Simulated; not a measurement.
**NbN: response to strain**

NbN is deformed so: zz strain of -1 %. What stress and forces result, by LAPW, PAW and all-electron datasets made for the crystal?

Program: an electronic-structure code. Level of theory: DFT PBE, scalar-relativistic. These are calculated values, not measurements.

**1. The starting structure**

The structure is hexagonal, space group P6_3/mmc (No. 194). Conventional cell: a = 2.967 Å, b = 2.967 Å, c = 5.538 Å, α = 90.00°, β = 90.00°, γ = 120.00°. Nb (site symmetry -6m2) has 6 N at 2.20 Å as nearest neighbours. N (site symmetry -3m) has 6 Nb at 2.20 Å as nearest neighbours.

As a file:

```
CELL_PARAMETERS angstrom
2.96700 0.00000 0.00000
-1.48350 2.56950 0.00000
0.00000 0.00000 5.53800
ATOMIC_POSITIONS crystal
Nb 0.33333 0.66667 0.25000
Nb 0.66667 0.33333 0.75000
N 0.00000 0.00000 0.00000
N 0.00000 0.00000 0.50000
```

Atoms are numbered in the order of the input: Nb1, Nb2, N3, N4.

**2. The deformed structure**

Space group P6_3/mmc before, P6_3/mmc after.

**3. Full-potential LAPW**

File input.yaml:

```yaml
crystal:
  lattice:
    - [2.9670011375, 0.0, 0.0]
    - [-1.4835005688, 2.5694983581, 0.0]
    - [0.0, 0.0, 5.48262]
  atoms:
    - { symbol: Nb, position: [0.3333333333, 0.6666666667, 0.25] }
    - { symbol: Nb, position: [0.6666666667, 0.3333333333, 0.75] }
    - { symbol: "N", position: [0.0, 0.0, 0.0] }
    - { symbol: "N", position: [0.0, 0.0, 0.5] }
kpoints:
  mp_grid: { grid: [14, 14, 7] }
  band_path:
    path:
      - [0.0, 0.0, 0.0]
      - [0.5, 0.0, 0.0]
      - [0.3333333333, 0.3333333333, 0.0]
      - [0.0, 0.0, 0.0]
      - [0.0, 0.0, 0.5]
      - [0.5, 0.0, 0.5]
      - [0.3333333333, 0.3333333333, 0.5]
      - [0.0, 0.0, 0.5]
      - [0.5, 0.0, 0.5]
    npoints: 5
scf:
  occupations: { method: fermi_dirac, width: 0.05 }
hamiltonian:
  xc: pbe
  pseudopotentials: { kind: all_electron, lapw: { basis_error: 0.0005 } }
output:
  forces: true
  stress: true
  eigenvalues: true
```

Command:

```
> dft run input.yaml --threads 1 --pin off --max-ram 4096MiB --backend cpu --events-out ev --progress --plain --runs-dir out
```

The log of the run (excerpt; [...] marks lines left out):

```text
LAPW: plane waves up to 9.444 Å⁻¹, error target 5.0e-4 eV per atom; small_component_spin mean_spin; N in spheres of 1.000 Å, 7 of its electrons in bands, Dirac shells []; Nb in spheres of 1.194 Å, 31 of its electrons in bands, Dirac shells []
[...]
Pseudopotentials: kind: all_electron
Pseudopotential: Nb, LAPW, valence charge 31, Koelling and Harmon's equation, gaussian nucleus
Pseudopotential: N, LAPW, valence charge 7, Koelling and Harmon's equation, gaussian nucleus
Functional definition: PBE
[...]
Crystal: 4 atoms, lattice volume = 41.798 Å³
Basis set: ecut = 339.77998312545253 eV, 611 PW (Γ), exchange–correlation at level 2
Bands: 46, of which v1, the nominal top of the filled ones, is band 38 counted from 1 (37 counted from 0)
Symmetry: 24 space group operations
Space group: P63/mmc (ITA 194), of the structure as read, at distance tolerance 3.5e-5 Å
k-points: 96 of 1372
[...]
SCF iter   1: F=—  HF=-210882.428197 eV  |F-HF|=—  |Δ(HF+E_count)|=         —  Δρ=1.64e-1  dr2=1.33e1  ethr=1.76e-2  ⟨swp⟩=2.0  Hψ=29198  notcnv=0
[...]
the basis was enlarged: its passes take 939.2 KiB over the memory plan, 1 of 1 planned eigensolver slots
[...]
SCF iter  10: F=-210876.147332 eV  HF=-210876.147332 eV  |F-HF|=1.32e-8  |Δ(HF+E_count)|=   3.16e-7  Δρ=6.39e-6  dr2=2.24e-8  ethr=1.11e-9  ⟨swp⟩=2.0  Hψ=13468  notcnv=0
[...]
NSCF: frozen V_eff on 41 k-points
SCF converged after 10 iterations
Free energy (F): -210876.147332 eV
[...]
E sigma→0 (E₀):  -210876.144370 eV
Entropy (-TS):   -0.005925 eV (-1.481 meV/atom)
Fermi energy:    22.511538 eV
[...]
--- Forces (eV/Å), atoms counted from 1 ---
  atom   1  Nb    -0.00000000     0.00000000     0.00000000
  atom   2  Nb     0.00000000     0.00000000    -0.00000000
  atom   3  N      0.00000000    -0.00000000     0.00000000
  atom   4  N     -0.00000000    -0.00000000     0.00000000
[...]
--- Stress (GPa, compression-positive) ---
        7.310161       0.000000       0.000000
        0.000000       7.310161       0.000000
        0.000000       0.000000      12.076358
  P = ⅓ Tr σ = 8.8989 GPa (88.989 kbar)
--- Band table (eV; the first three rows and the last of 96) ---
[...]
```

Run time: 93 s. Hardware: 1 thread of Arm Neoverse V1, shared host; peak memory 0.74 GiB.

This run gives: pressure 8.90 GPa; no gap.

**4. PAW on the default files**

File input.yaml:

```yaml
crystal:
  lattice:
    - [2.9670011375, 0.0, 0.0]
    - [-1.4835005688, 2.5694983581, 0.0]
    - [0.0, 0.0, 5.48262]
  atoms:
    - { symbol: Nb, position: [0.3333333333, 0.6666666667, 0.25] }
    - { symbol: Nb, position: [0.6666666667, 0.3333333333, 0.75] }
    - { symbol: "N", position: [0.0, 0.0, 0.0] }
    - { symbol: "N", position: [0.0, 0.0, 0.5] }
kpoints:
  mp_grid: { grid: [14, 14, 7] }
scf:
  occupations: { method: fermi_dirac, width: 0.05 }
hamiltonian:
  xc: pbe
  pseudopotentials: { kind: paw }
output:
  forces: true
  stress: true
  eigenvalues: true
  efg: { contact_densities: true }
```

Command:

```
> dft run input.yaml --threads 1 --pin off --max-ram 4096MiB --backend cpu --events-out ev --progress --plain --runs-dir out
```

The log of the run (excerpt; [...] marks lines left out):

```text
Nb: output.efg is read without spin–orbit coupling, which moves field gradients at and beside such atoms by some per cent and up to a factor of two; PAW files take it under magnetization.noncollinear and magnetization.spin_orbit
[...]
Pseudopotentials: kind: paw
Pseudopotential: Nb, paw, valence charge 13, recommended cutoff 420 eV (normal)
Pseudopotential: N, paw, valence charge 5, recommended cutoff 420 eV (normal)
[... 1 set-up line as earlier in the session ...]
[...]
Crystal: 4 atoms, lattice volume = 41.798 Å³
Basis set: ecut = 420 eV, 799 PW (Γ), exchange–correlation on 40×40×80 points (8 copies of the dense FFT grid, shifted against one another)
Bands: 22, of which v1, the nominal top of the filled ones, is band 18 counted from 1 (17 counted from 0)
[... 2 set-up lines as earlier in the session ...]
k-points: 96 of 1372
[...]
--- Stress (GPa, compression-positive) ---
        7.271716       0.000000       0.000000
        0.000000       7.271716       0.000000
        0.000000       0.000000      12.108695
  P = ⅓ Tr σ = 8.8840 GPa (88.840 kbar)
--- PAW observables at the nuclei: V_zz in 10²¹ V/m², potentials from the cell's mean, atoms counted from 1 ---
  atom   1  Nb V_zz =    +3.737843   η = 0.0000   by run symmetry: allowed
            electrostatic potential = -6145.926919 V   contact ρ = 540903.716962 e/Å³
  atom   2  Nb V_zz =    +3.737843   η = 0.0000   by run symmetry: allowed
            electrostatic potential = -6145.926919 V   contact ρ = 540903.716962 e/Å³
  atom   3  N  V_zz =    -0.933911   η = 0.0000   by run symmetry: allowed
            electrostatic potential = -526.419674 V   contact ρ = 1414.200492 e/Å³
  atom   4  N  V_zz =    -0.933911   η = 0.0000   by run symmetry: allowed
            electrostatic potential = -526.419674 V   contact ρ = 1414.200492 e/Å³
--- Band table (eV; the first three rows and the last of 96) ---
[... band rows left out ...]
[...]
```

Wall time 6 s (1 thread of Arm Neoverse V1, shared host); peak memory 0.38 GiB.

Read from it: pressure 8.88 GPa; no gap; Vzz Nb1 3.74 (η = 0.00), N3 -0.93 (η = 0.00) (10²¹ V/m²).

**5. Datasets made for this crystal**

Changes to input.yaml since step 4:

```diff
@@ -16,3 +16,3 @@
   xc: pbe
-  pseudopotentials: { kind: paw }
+  pseudopotentials: { kind: all_electron, datasets: crystal }
 output:
```

Command:

```
> dft run input.yaml --threads 1 --pin off --max-ram 4096MiB --backend cpu --events-out ev --progress --plain --runs-dir out
```

The log of the run (excerpt; [...] marks lines left out):

```text
[...]
band count auto-derived: 29 (N_el = 36.0; filled up to band 18; 22 by the electrons, moments and atoms)
Nb: output.efg is read without spin–orbit coupling, which moves field gradients at and beside such atoms by some per cent and up to a factor of two; PAW files take it under magnetization.noncollinear and magnetization.spin_orbit
[...]
[... 1 set-up line as earlier in the session ...]
Pseudopotential: Nb, paw, valence charge 13, recommended cutoff 360 eV (normal), Koelling and Harmon's equation, gaussian nucleus
Pseudopotential: N, paw, valence charge 5, recommended cutoff 360 eV (normal), Koelling and Harmon's equation, gaussian nucleus
[... 1 set-up line as earlier in the session ...]
[...]
Crystal: 4 atoms, lattice volume = 41.798 Å³
Basis set: ecut = 360 eV, 659 PW (Γ), exchange–correlation on 40×40×72 points (8 copies of the dense FFT grid, shifted against one another)
[...]
--- Stress (GPa, compression-positive) ---
        7.312147      -0.000000       0.000000
        0.000000       7.312147       0.000000
        0.000000       0.000000      12.079074
  P = ⅓ Tr σ = 8.9011 GPa (89.011 kbar)
--- PAW observables at the nuclei: V_zz in 10²¹ V/m², potentials from the cell's mean, atoms counted from 1 ---
  atom   1  Nb V_zz =    +3.771616   η = 0.0000   by run symmetry: allowed
            electrostatic potential = -6145.985950 V   contact ρ = 540963.533531 e/Å³
  atom   2  Nb V_zz =    +3.771616   η = 0.0000   by run symmetry: allowed
            electrostatic potential = -6145.985950 V   contact ρ = 540963.533531 e/Å³
  atom   3  N  V_zz =    -0.928083   η = 0.0000   by run symmetry: allowed
            electrostatic potential = -526.458002 V   contact ρ = 1414.462804 e/Å³
  atom   4  N  V_zz =    -0.928083   η = 0.0000   by run symmetry: allowed
            electrostatic potential = -526.458002 V   contact ρ = 1414.462804 e/Å³
--- Band table (eV; the first three rows and the last of 96) ---
[... band rows left out ...]
[...]
```

Run time: 30 s. Hardware: 1 thread of Arm Neoverse V1, shared host; peak memory 0.77 GiB.

Result: pressure 8.90 GPa; no gap; Vzz Nb1 3.77 (η = 0.00), N3 -0.93 (η = 0.00) (10²¹ V/m²).

**6. Side by side**

Stress (GPa, compression positive):

| method | xx | yy | zz | yz | xz | xy |
| --- | --- | --- | --- | --- | --- | --- |
| LAPW | 7.31 | 7.31 | 12.08 | 0.00 | 0.00 | 0.00 |
| PAW | 7.27 | 7.27 | 12.11 | 0.00 | 0.00 | 0.00 |
| crystal datasets | 7.31 | 7.31 | 12.08 | 0.00 | 0.00 | 0.00 |

| method | pressure (GPa) | Vzz Nb1 (10²¹ V/m²) | Vzz N3 (10²¹ V/m²) | SCF cycles, all passes |
| --- | --- | --- | --- | --- |
| LAPW | 8.90 | – | – | 10 |
| PAW | 8.88 | 3.74 | -0.93 | 6 |
| crystal datasets | 8.90 | 3.77 | -0.93 | 9 |

**7. Outcome**

```
                                 quantity                                           value
                                 pressure  LAPW 8.90, PAW 8.88, crystal datasets 8.90 GPa
largest shear or deviatoric stress (LAPW)                                        3.18 GPa
```

**Reading.** The largest part of the stress beyond the pressure is 3.18 GPa in size, in the zz component; the atoms are carried along and not relaxed. No run of the undeformed cell stands beside it, so the pressure holds what the given cell had before the change. PAW: stress within 0.04 GPa of LAPW. Crystal datasets: stress within 0.01 GPa of LAPW.
